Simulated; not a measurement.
**Mg2TeS under changes of volume**

One of the cells (28.475 Å³/atom); the others are scaled copies at fixed shape and fractional positions:

```
CELL_PARAMETERS angstrom
2.15477 1.24406 7.08151
-2.15477 1.24406 7.08151
0.00000 -2.48811 7.08151
ATOMIC_POSITIONS crystal
Te 0.87690 0.87690 0.87690
S 0.37388 0.37388 0.37388
Mg 0.48995 0.48995 0.48995
Mg 0.00928 0.00928 0.00928
```

The cell comes from a database or a generator and needn't be the stable form of this composition.

```yaml
Program: an electronic-structure code
Functional: LDA
Potentials_or_basis: built-in PAW
Cutoff: "420 eV (not typed: the program's choice for these potentials)"
k_mesh: 7 × 7 × 7
Occupations: fermi-dirac, width 0.05 eV
Spin: no spin polarisation
```

```tsv
volume (Å³/atom)	energy over the lowest point (meV/atom)	pressure (GPa)	gap on the mesh (eV)	largest force (eV/Å)
26.766	0.00	-0.1	1.44	0.096
27.336	1.99	-1.0	1.38	0.057
27.905	7.24	-1.9	1.32	0.021
28.475	15.42	-2.7	1.27	0.040
29.044	26.22	-3.4	1.21	0.073
29.614	?	?	?	?
30.183	54.65	-4.6	1.11	0.134
```

What does the run at 29.614 Å³/atom give?

Energy over the lowest point 39.38 meV/atom; pressure -4.0 GPa; gap on the mesh 1.16 eV; largest force 0.105 eV/Å.

Worked out: A Birch-Murnaghan fit of order 3 (a polynomial in V^(-2/3)) to the other rows has its minimum at 26.73 Å³/atom, just outside them, with B0 = V·E''(V) = 48 GPa and B' = 4.1 at fixed shape and positions, which overstates the stiffness. It gives 39.39 meV/atom at 29.614 Å³/atom, against the run's 39.38, and -dE/dV = -4.0 GPa, against -4.0. A straight line through the other rows of the gap, of slope -2.75 eV per unit of ln V (its deformation potential), gives 1.16 eV, against the run's 1.16.

Energies are extrapolated to zero smearing.

Caveats: odd divisions of the mesh miss points on the zone boundary, where band edges often lie, so the gap on the mesh can be too wide; spin-orbit coupling is left out, which moves the levels of the heavy elements; the PAW data sets come from PBE, with cores solved anew for the run's functional, which leaves a small shift of forces and pressure.

A mesh can miss the band edges.

Timing: 7 timed runs behind this (LDA single point; inputs of 4 atoms) needed 9 to 15 s of wall time each (median 10 s), on 2 threads of Intel Xeon at 2.5 GHz (Skylake/Cascade Lake). Launch command: `dft run input.yaml --threads 2 --pin off --max-ram 5632MiB --backend cpu --events-out ev --progress --plain --runs-dir out`. The hosts were shared, and the program was a development build.
